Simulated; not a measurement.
# Co3Ge2: response to strain, displacements and fields, part 3 of 3

This session takes Co3Ge2 and sets out to tighten the relaxation for response calculations, compute the phonons at Γ and, if it has a gap, its response to an electric field, read the electric field gradients at the nuclei and get the elastic tensor.

DFT PBEsol, scalar-relativistic, plane waves, PAW. Earlier steps stand in the parts before.

## 5. Strained cells: the elastic tensor

The input, input.yaml:

```yaml
crystal:
  lattice:
    - [3.8713792534, 0.0, 0.0]
    - [-1.9356896267, 3.3527127811, 0.0]
    - [0.0, 0.0, 4.8015256149]
  atoms:
    - { symbol: Co, position: [0.6666666667, 0.3333333333, 0.2428296102], spin: 0.85 }
    - { symbol: Co, position: [0.6666666667, 0.3333333333, 0.7571703898], spin: 0.85 }
    - { symbol: Co, position: [0.0, 0.0, 0.5], spin: 0.43 }
    - { symbol: Ge, position: [0.0, 0.0, 0.0] }
    - { symbol: Ge, position: [0.3333333333, 0.6666666667, 0.5] }
basis:
  ecutwfc: 420
kpoints:
  mp_grid: { grid: [12, 12, 8] }
hamiltonian:
  xc: pbesol
scf:
  occupations: { method: gaussian, width: 0.2 }
output:
  forces: true
  stress: true
  eigenvalues: true
  populations: true
magnetization:
  spin_polarized: true
elastic:
  mode: relaxed_ion
  amplitude: 0.005
  stencil: two_point
```

Started as:

```bash
$ dft run input.yaml --threads 2 --pin off --max-ram 6144MiB --backend cpu --events-out ev --progress --plain --runs-dir out
```

Log:

```text
Warning: RAYON_NUM_THREADS=2 ignored (pool sized by the plan → 2); use --threads N
Engine: dft, x86_64-unknown-linux-gnu
Pseudopotentials: kind: paw
Pseudopotential: Co, paw, valence charge 17, recommended cutoff 420 eV (normal), Co.paw
Pseudopotential: Ge, paw, valence charge 14, recommended cutoff 420 eV (normal), Ge.paw
Functional definition: PBEsol
  exchange = pbesol_x
  correlation = pbesol_c
Crystal: 5 atoms, lattice volume = 62.322 Å³
Basis set: ecut = 420 eV, 1229 PW (Γ), exchange–correlation on 54×54×72 points (8 copies of the dense FFT grid, shifted against one another)
Bands: 49, of which v1, the nominal top of the filled ones, is band 40 counted from 1 (39 counted from 0)
Symmetry: 12 space group operations
Space group: P-6m2 (ITA 187), of the structure as read, at distance tolerance 4.0e-5 Å
Magnetic group: BNS 187.209 (UNI 1439), of the structure as read, at distance tolerance 4.0e-5 Å
k-points: 95 of 1152 (time reversal used)
Non-local potential: Co, projectors of the file, l = 0: 3, l = 1: 2, l = 2: 3, l = 3: 1
Non-local potential: Ge, projectors of the file, l = 0: 2, l = 1: 2, l = 2: 3, l = 3: 1
PAW form: soft (Blöchl's): semilocal exchange-correlation on the pseudo side does not see the compensation charge
PAW frozen core: Co, regenerated for the run's functional, and the local potential with it (the file was generated under x = pbe(κ = 0.804, μ = 0.2195149727645171), c = pbe(β = 0.06672455060314922))
PAW frozen core: Ge, regenerated for the run's functional, and the local potential with it (the file was generated under x = pbe(κ = 0.804, μ = 0.2195149727645171), c = pbe(β = 0.06672455060314922))
PAW one-centre angular grid: Co, 590 points (default); XC on 64 Gauss nodes
PAW one-centre angular grid: Ge, 590 points (default); XC on 64 Gauss nodes
Initial density: superposition of atomic densities (chi_scale 0.1, normalization cell)
Starting moments: Σ|m| = 2.13 μB on 3 of 5 sites
Initial wavefunctions: pseudopotential atomic-orbital guess
Functional: x = pbesol(κ = 0.804, μ = 0.12345679012345678), c = pbesol(β = 0.046)
SCF 1 converged in 16 iterations: F = -23786.808884 eV  dr2 = 2.33e-8
a single point of the input's cell can leave the moments in the input for a lower state (scf.lower_state_search): this run first made a single point of its cell. This run's own SCFs start from the density of the state that the single point found, with the moments in the input. The single point stayed on the moments in the input.
Initial density: read from a saved state, or passed on in memory by an earlier SCF of this step, an earlier step, the calling program or the single point that the run made first
Stability of the state it starts from, as read at its close in the collinear treatment: not read negative (Ritz values of 1 − χ₀K, real part plus size of imaginary part, from 0.51 to 0.85, by its mixing steps under the symmetry group of the SCF that read it); its run was given moments
Starting moments: Σ|m| = 2.13 μB on 3 of 5 sites; this step starts from the density that it was given
iter 1 solved again at ethr=1.17e-7 eV; its pass at ethr=3.10e-3 eV (dr2=9.20e-5 eV) is discarded
SCF iter   1: F=—  HF=-23786.808888 eV  |F-HF|=—  |Δ(HF+E_count)|=         —  Δρ=1.53e-6 (↑1.53e-6 ↓1.13e-6)  dr2=2.64e-9  dr2_m=9.35e-11  M=1.826 μB ∫|m|=2.117 μB  β_m=0.65  ethr=1.17e-7  ⟨swp⟩=4.1  Hψ=56252  notcnv=0
eigensolver tolerance schedule: the retry pair's looser diagonalisation over-reported the residual by 34898.76 of it (diagonalisation noise at an unbounded share of the residual, at the tolerance the schedule requests for it); recorded, not acted on — ethr = c·dr2/N_el stays at c = 1.0e-1
preconditioner: auto → Kerker (q_TF=auto, 2.438 Å⁻¹)  [metal: Δε(μ)=0.002 eV  Ē_g=15.407 eV  σ=0.200 eV  W_gap=0.01  n_scr=20 (ndim 8)  ℏωp=34.9 eV  f_vac=0.012  D(μ)=4.81/eV (n_scr^D=52)]
spin=Collinear: Kerker preconditioning applied to the charge; magnetization (m = ρ↑ − ρ↓) channel mixes plain (no charge-response kernel on spin).
SCF iter   2: F=—  HF=-23786.808884 eV  |F-HF|=—  |Δ(HF+E_count)|=   3.30e-6  Δρ=1.37e-6 (↑1.04e-6 ↓1.37e-6)  dr2=1.78e-9  dr2_m=5.16e-11  M=1.826 μB ∫|m|=2.117 μB  β_m=0.37  ethr=3.34e-12  ⟨swp⟩=3.5  Hψ=22603  notcnv=0
SCF iter   3: F=—  HF=-23786.808884 eV  |F-HF|=—  |Δ(HF+E_count)|=  2.91e-10  Δρ=6.86e-7 (↑2.68e-7 ↓6.86e-7)  dr2=3.36e-10  dr2_m=8.63e-11  M=1.826 μB ∫|m|=2.117 μB  β_m=0.69  ethr=2.25e-12  ⟨swp⟩=2.0  Hψ=16655  notcnv=0
SCF iter   4: F=—  HF=-23786.808884 eV  |F-HF|=—  |Δ(HF+E_count)|=  2.40e-10  Δρ=6.42e-7 (↑3.68e-7 ↓6.42e-7)  dr2=2.36e-10  dr2_m=1.10e-10  M=1.826 μB ∫|m|=2.117 μB  β_m=0.84  ethr=4.25e-13 (applied; sched 1.00e-12)  ⟨swp⟩=2.0  Hψ=11843  notcnv=0
SCF iter   5: F=—  HF=-23786.808884 eV  |F-HF|=—  |Δ(HF+E_count)|=  1.89e-10  Δρ=4.51e-7 (↑2.44e-7 ↓4.51e-7)  dr2=1.79e-10  dr2_m=2.51e-11  M=1.826 μB ∫|m|=2.117 μB  β_m=0.83  ethr=2.98e-13 (applied; sched 1.00e-12)  ⟨swp⟩=2.0  Hψ=16718  notcnv=0
SCF iter   6: F=—  HF=-23786.808884 eV  |F-HF|=—  |Δ(HF+E_count)|=  3.64e-11  Δρ=4.65e-7 (↑4.65e-7 ↓1.44e-7)  dr2=8.10e-11  dr2_m=2.23e-11  M=1.826 μB ∫|m|=2.117 μB  β_m=0.75  ethr=2.27e-13 (applied; sched 1.00e-12)  ⟨swp⟩=2.0  Hψ=16927  notcnv=0
SCF iter   7: F=—  HF=-23786.808884 eV  |F-HF|=—  |Δ(HF+E_count)|=  7.28e-12  Δρ=1.33e-7 (↑1.33e-7 ↓1.24e-7)  dr2=1.05e-11  dr2_m=5.73e-12  M=1.826 μB ∫|m|=2.117 μB  β_m=0.77  ethr=1.02e-13 (applied; sched 1.00e-12)  ⟨swp⟩=2.0  Hψ=16864  notcnv=0
SCF iter   8: F=—  HF=-23786.808884 eV  |F-HF|=—  |Δ(HF+E_count)|=    0.00e0  Δρ=9.05e-8 (↑9.05e-8 ↓6.08e-8)  dr2=6.28e-12  dr2_m=1.05e-12  M=1.826 μB ∫|m|=2.117 μB  β_m=0.79  ethr=1.33e-14 (applied; sched 1.00e-12)  ⟨swp⟩=2.0  Hψ=13625  notcnv=0
SCF iter   9: F=—  HF=-23786.808884 eV  |F-HF|=—  |Δ(HF+E_count)|=  3.64e-12  Δρ=2.67e-8 (↑2.33e-8 ↓2.67e-8)  dr2=8.76e-13  dr2_m=1.01e-13  M=1.826 μB ∫|m|=2.117 μB  β_m=0.89  ethr=7.96e-15 (applied; sched 1.00e-12)  ⟨swp⟩=2.0  Hψ=13885  notcnv=0
SCF iter  10: F=—  HF=-23786.808884 eV  |F-HF|=—  |Δ(HF+E_count)|=  3.64e-12  Δρ=3.69e-9 (↑3.69e-9 ↓2.65e-9)  dr2=1.06e-14  dr2_m=2.18e-15  M=1.826 μB ∫|m|=2.117 μB  β_m=0.84  ethr=1.11e-15 (applied; sched 1.00e-12)  ⟨swp⟩=2.0  Hψ=16782  notcnv=0
SCF iter  11: F=—  HF=-23786.808884 eV  |F-HF|=—  |Δ(HF+E_count)|=    0.00e0  Δρ=4.58e-9 (↑3.60e-9 ↓4.58e-9)  dr2=3.11e-14  dr2_m=4.71e-16  M=1.826 μB ∫|m|=2.117 μB  β_m=0.84  ethr=1.27e-16 (applied; sched 1.00e-12)  ⟨swp⟩=2.0  Hψ=14544  notcnv=0
SCF iter  12: F=—  HF=-23786.808884 eV  |F-HF|=—  |Δ(HF+E_count)|=    0.00e0  Δρ=2.12e-9 (↑1.85e-9 ↓2.12e-9)  dr2=6.14e-15  dr2_m=3.13e-16  M=1.826 μB ∫|m|=2.117 μB  β_m=0.92  ethr=1.27e-16 (applied; sched 1.00e-12)  ⟨swp⟩=2.0  Hψ=10462  notcnv=0
SCF iter  13: F=-23786.808884 eV  HF=-23786.808884 eV  |F-HF|=0.00e0  |Δ(HF+E_count)|=  3.64e-12  Δρ=5.85e-9 (↑3.52e-9 ↓5.85e-9)  dr2=4.47e-14  dr2_m=1.21e-15  M=1.826 μB ∫|m|=2.117 μB  ethr=1.00e-12  ⟨swp⟩=2.0  Hψ=26867  notcnv=0
SCF 2 converged in 13 iterations: F = -23786.808884 eV  dr2 = 4.47e-14
relax step   1: F+E_penalty+E_count = -23786.80888444 eV  Δ(F+E_penalty+E_count) = +0.000e0 eV  max|allowed force component| = 7.797e-5 eV/Å  Δτ_max = 0.0000 Å  (13 SCF iters, accepted)
[... from here on, the SCF cycles and remarks between the steps are left out ...]
relax step   2: F+E_penalty+E_count = -23786.80888444 eV  Δ(F+E_penalty+E_count) = -1.965e-10 eV  max|allowed force component| = 5.056e-5 eV/Å  Δτ_max = 0.0000 Å  (13 SCF iters, accepted)
relax step   3: F+E_penalty+E_count = -23786.80888444 eV  Δ(F+E_penalty+E_count) = -1.455e-10 eV  max|allowed force component| = 5.863e-9 eV/Å  Δτ_max = 0.0000 Å  (9 SCF iters, accepted)
relax step   1: F+E_penalty+E_count = -23786.80732395 eV  Δ(F+E_penalty+E_count) = +0.000e0 eV  max|allowed force component| = 6.257e-2 eV/Å  Δτ_max = 0.0000 Å  (24 SCF iters, accepted)
relax step   2: F+E_penalty+E_count = -23786.80745058 eV  Δ(F+E_penalty+E_count) = -1.266e-4 eV  max|allowed force component| = 3.108e-2 eV/Å  Δτ_max = 0.0016 Å  (16 SCF iters, accepted)
relax step   3: F+E_penalty+E_count = -23786.80749179 eV  Δ(F+E_penalty+E_count) = -4.122e-5 eV  max|allowed force component| = 1.032e-2 eV/Å  Δτ_max = 0.0029 Å  (17 SCF iters, accepted)
relax step   4: F+E_penalty+E_count = -23786.80750170 eV  Δ(F+E_penalty+E_count) = -9.903e-6 eV  max|allowed force component| = 4.205e-3 eV/Å  Δτ_max = 0.0012 Å  (17 SCF iters, accepted)
relax step   5: F+E_penalty+E_count = -23786.80750238 eV  Δ(F+E_penalty+E_count) = -6.808e-7 eV  max|allowed force component| = 4.201e-4 eV/Å  Δτ_max = 0.0002 Å  (14 SCF iters, accepted)
relax step   6: F+E_penalty+E_count = -23786.80750240 eV  Δ(F+E_penalty+E_count) = -2.571e-8 eV  max|allowed force component| = 1.651e-5 eV/Å  Δτ_max = 0.0001 Å  (11 SCF iters, accepted)
relax step   1: F+E_penalty+E_count = -23786.80732886 eV  Δ(F+E_penalty+E_count) = +0.000e0 eV  max|allowed force component| = 6.012e-2 eV/Å  Δτ_max = 0.0000 Å  (25 SCF iters, accepted)
relax step   2: F+E_penalty+E_count = -23786.80749663 eV  Δ(F+E_penalty+E_count) = -1.678e-4 eV  max|allowed force component| = 1.010e-3 eV/Å  Δτ_max = 0.0029 Å  (17 SCF iters, accepted)
relax step   3: F+E_penalty+E_count = -23786.80749666 eV  Δ(F+E_penalty+E_count) = -3.171e-8 eV  max|allowed force component| = 3.166e-5 eV/Å  Δτ_max = 0.0000 Å  (9 SCF iters, accepted)
relax step   1: F+E_penalty+E_count = -23786.80711728 eV  Δ(F+E_penalty+E_count) = +0.000e0 eV  max|allowed force component| = 3.164e-3 eV/Å  Δτ_max = 0.0000 Å  (25 SCF iters, accepted)
relax step   2: F+E_penalty+E_count = -23786.80711781 eV  Δ(F+E_penalty+E_count) = -5.366e-7 eV  max|allowed force component| = 1.528e-4 eV/Å  Δτ_max = 0.0002 Å  (17 SCF iters, accepted)
relax step   3: F+E_penalty+E_count = -23786.80711782 eV  Δ(F+E_penalty+E_count) = -1.259e-9 eV  max|allowed force component| = 6.003e-8 eV/Å  Δτ_max = 0.0000 Å  (11 SCF iters, accepted)
relax step   1: F+E_penalty+E_count = -23786.80715062 eV  Δ(F+E_penalty+E_count) = +0.000e0 eV  max|allowed force component| = 2.019e-3 eV/Å  Δτ_max = 0.0000 Å  (25 SCF iters, accepted)
relax step   2: F+E_penalty+E_count = -23786.80715086 eV  Δ(F+E_penalty+E_count) = -2.393e-7 eV  max|allowed force component| = 1.852e-4 eV/Å  Δτ_max = 0.0001 Å  (16 SCF iters, accepted)
relax step   3: F+E_penalty+E_count = -23786.80715087 eV  Δ(F+E_penalty+E_count) = -2.019e-9 eV  max|allowed force component| = 7.696e-8 eV/Å  Δτ_max = 0.0000 Å  (13 SCF iters, accepted)
iter 1 solved again at ethr=1.00e-12 eV; its pass at ethr=3.10e-3 eV (dr2=5.64e-14 eV) is discarded
SCF iter   1: F=—  HF=-23786.807151 eV  |F-HF|=—  |Δ(HF+E_count)|=         —  Δρ=1.16e-9 (↑9.31e-10 ↓1.16e-9)  dr2=4.42e-16  dr2_m=3.44e-16  M=1.837 μB ∫|m|=2.131 μB  β_m=0.30  ethr=1.00e-12  ⟨swp⟩=2.1  Hψ=36041  notcnv=0
preconditioner: auto → Kerker (q_TF=auto, 2.836 Å⁻¹)  [metal: Δε(μ)=0.004 eV  Ē_g=15.377 eV  σ=0.200 eV  W_gap=0.01  n_scr=22 (ndim 8)  ℏωp=34.8 eV  f_vac=0.013  D(μ)=4.90/eV (n_scr^D=58)]
spin=Collinear: Kerker preconditioning applied to the charge; magnetization (m = ρ↑ − ρ↓) channel mixes plain (no charge-response kernel on spin).
SCF iter   2: F=-23786.807151 eV  HF=-23786.807151 eV  |F-HF|=3.64e-12  |Δ(HF+E_count)|=  3.64e-12  Δρ=1.42e-9 (↑3.73e-10 ↓1.42e-9)  dr2=9.81e-16  dr2_m=3.19e-16  M=1.837 μB ∫|m|=2.131 μB  ethr=1.00e-12  ⟨swp⟩=4.1  Hψ=30479  notcnv=0
SCF 24 converged in 2 iterations: F = -23786.807151 eV  dr2 = 9.81e-16
Basis set: ecut = 420 eV, 1233 PW (Γ), exchange–correlation on 54×54×72 points (8 copies of the dense FFT grid, shifted against one another)
Symmetry: 2 space group operations
k-points: 320 of 1152 (time reversal used)
iter 1 solved again at ethr=5.13e-5 eV; its pass at ethr=3.10e-3 eV (dr2=4.05e-2 eV) is discarded
SCF iter   1: F=—  HF=-23786.824077 eV  |F-HF|=—  |Δ(HF+E_count)|=         —  Δρ=9.24e-3 (↑6.94e-3 ↓9.24e-3)  dr2=4.04e-2  dr2_m=9.92e-4  M=1.828 μB ∫|m|=2.118 μB  β_m=0.30  ethr=5.13e-5  ⟨swp⟩=2.0  Hψ=141167  notcnv=0
preconditioner: auto → Kerker (q_TF=auto, 2.838 Å⁻¹)  [metal: Δε(μ)=0.002 eV  Ē_g=15.409 eV  σ=0.200 eV  W_gap=0.00  n_scr=22 (ndim 8)  ℏωp=34.9 eV  f_vac=0.013  D(μ)=4.81/eV (n_scr^D=52)]
spin=Collinear: Kerker preconditioning applied to the charge; magnetization (m = ρ↑ − ρ↓) channel mixes plain (no charge-response kernel on spin).
SCF iter   2: F=—  HF=-23786.813540 eV  |F-HF|=—  |Δ(HF+E_count)|=   1.05e-2  Δρ=5.02e-3 (↑4.40e-3 ↓5.02e-3)  dr2=1.54e-2  dr2_m=8.89e-5  M=1.827 μB ∫|m|=2.118 μB  β_m=0.48  ethr=5.12e-5  ⟨swp⟩=1.0  Hψ=31360  notcnv=0
SCF iter   3: F=—  HF=-23786.808465 eV  |F-HF|=—  |Δ(HF+E_count)|=   5.07e-3  Δρ=1.03e-3 (↑1.03e-3 ↓1.03e-3)  dr2=1.03e-3  dr2_m=1.20e-4  M=1.827 μB ∫|m|=2.118 μB  β_m=0.74  ethr=1.95e-5  ⟨swp⟩=1.0  Hψ=31936  notcnv=0
SCF iter   4: F=—  HF=-23786.809968 eV  |F-HF|=—  |Δ(HF+E_count)|=   1.50e-3  Δρ=5.27e-3 (↑3.19e-3 ↓5.27e-3)  dr2=3.55e-2  dr2_m=7.55e-4  M=1.813 μB ∫|m|=2.105 μB  β_m=0.74  ethr=1.30e-6  ⟨swp⟩=2.0  Hψ=57117  notcnv=0
SCF iter   5: F=—  HF=-23786.808566 eV  |F-HF|=—  |Δ(HF+E_count)|=   1.40e-3  Δρ=5.58e-4 (↑3.66e-4 ↓5.58e-4)  dr2=3.39e-4  dr2_m=1.24e-5  M=1.826 μB ∫|m|=2.118 μB  β_m=0.67  ethr=1.30e-6  ⟨swp⟩=2.0  Hψ=56369  notcnv=0
SCF iter   6: F=—  HF=-23786.808556 eV  |F-HF|=—  |Δ(HF+E_count)|=   1.06e-5  Δρ=2.95e-4 (↑2.33e-4 ↓2.95e-4)  dr2=9.66e-5  dr2_m=2.50e-6  M=1.826 μB ∫|m|=2.118 μB  β_m=0.55  ethr=4.30e-7  ⟨swp⟩=2.0  Hψ=39429  notcnv=0
SCF iter   7: F=—  HF=-23786.808534 eV  |F-HF|=—  |Δ(HF+E_count)|=   2.22e-5  Δρ=8.81e-5 (↑5.38e-5 ↓8.81e-5)  dr2=9.90e-6  dr2_m=3.91e-7  M=1.826 μB ∫|m|=2.117 μB  β_m=0.60  ethr=1.22e-7  ⟨swp⟩=2.0  Hψ=38430  notcnv=0
SCF iter   8: F=—  HF=-23786.808534 eV  |F-HF|=—  |Δ(HF+E_count)|=   7.25e-7  Δρ=2.95e-4 (↑1.59e-4 ↓2.95e-4)  dr2=1.10e-4  dr2_m=2.72e-6  M=1.826 μB ∫|m|=2.117 μB  β_m=0.38  ethr=1.25e-8  ⟨swp⟩=2.0  Hψ=39622  notcnv=0  recentre
Step cancelled. What follows is not a result of the run: it is the report of the last solve that finished, which converged after 2 SCF iterations.
Magnetization: 1.8371 μB (40.4186 up, 38.5814 down)
Absolute magnetization: 2.1315 μB (∫|ρ↑−ρ↓|, with the PAW one-centre terms)
Spin contamination: 0.0385 ħ² per cell (⟨S²⟩ above its minimum at these occupations)
Per-site moments (μB) at R_I (Å): [(0.7740815260382162, 0.9666255127380895), (0.774081526038216, 0.9666255127380895), (0.4015367989324065, 0.9219960148064094), (-0.023447734691357303, 0.9952662313634905), (-0.0195893905534758, 0.9219960148064094)]
Free energy (F): -23786.807151 eV
Harris-Foulkes:  -23786.807151 eV  (|F-HF|=3.64e-12)
Internal energy: -23786.709243 eV  (E = F + TS)
E sigma→0 (E₀):  -23786.758197 eV
Entropy (-TS):   -0.097908 eV (-19.582 meV/atom)
Fermi energy:    16.329552 eV
--- Per-component energies (eV) ---
  E_band       = -918.438837
  E_kinetic    = 1595.755958
  E_local      = -13645.578293  (includes V_loc(G=0)·N_el)
  E_nonlocal   = 2219.984794
  E_hartree    = 5881.932557
  E_xc         = -626.491167
  E_vxc        = -747.555620  (∫ρ·V_xc dr)
  E_paw        = -8415.546414  (= ΣΔE_a)
  E_vpaw       = -2104.911650  (= ΣTr[D̂ρ^β])
  E_aug_tail   = 0.000859  (compensation charges beyond the density's cutoff)
  E_ewald      = -10799.168668
  E_core_change = 2.401130  (= ΣΔE_core)
  E_smearing   = -0.097908  (= −TS)
  E_closure    = 0.000000  (closes the sum)
  Σ components = -23786.807151   (vs F -23786.807151, Δ=0.00e0)
--- Forces (eV/Å), atoms counted from 1 ---
  atom   1  Co     0.00000000     0.00000000     0.00000008
  atom   2  Co     0.00000000     0.00000000    -0.00000008
  atom   3  Co     0.00000000     0.00000000     0.00000000
  atom   4  Ge     0.00000000    -0.00000000     0.00000000
  atom   5  Ge     0.00000000     0.00000000     0.00000000
  max |Σ_I F_I| component: 1.11e-16 eV/Å
--- Stress (GPa, compression-positive) ---
       -0.527850      -0.000000       0.000000
       -0.000000      -0.527850       0.000000
        0.000000       0.000000      -1.768628
  P = ⅓ Tr σ = -0.9414 GPa (-9.414 kbar)
End of that report.
Error: SIGTERM received: cancelled by the caller after 8 completed SCF iterations
```

Wall time 25 min (2 threads of Intel Xeon Platinum 8375C at 2.90GHz (Ice Lake), shared host).

The run hit its time limit, so its numbers aren't used.

## 6. Outcome

The summary covers parts 1 to 3.

```
             quantity                   value
largest V_zz, in size  19.16 ×10²¹ V/m² at Ge
```

2 runs did not end normally (timeout), so the aim is met only in part. Ge5 feels the strongest gradient, 19.16 ×10²¹ V/m². η is zero at all sites: each lies on an axis of threefold or higher symmetry, or has no gradient. For a metal these values are sensitive to the k mesh.
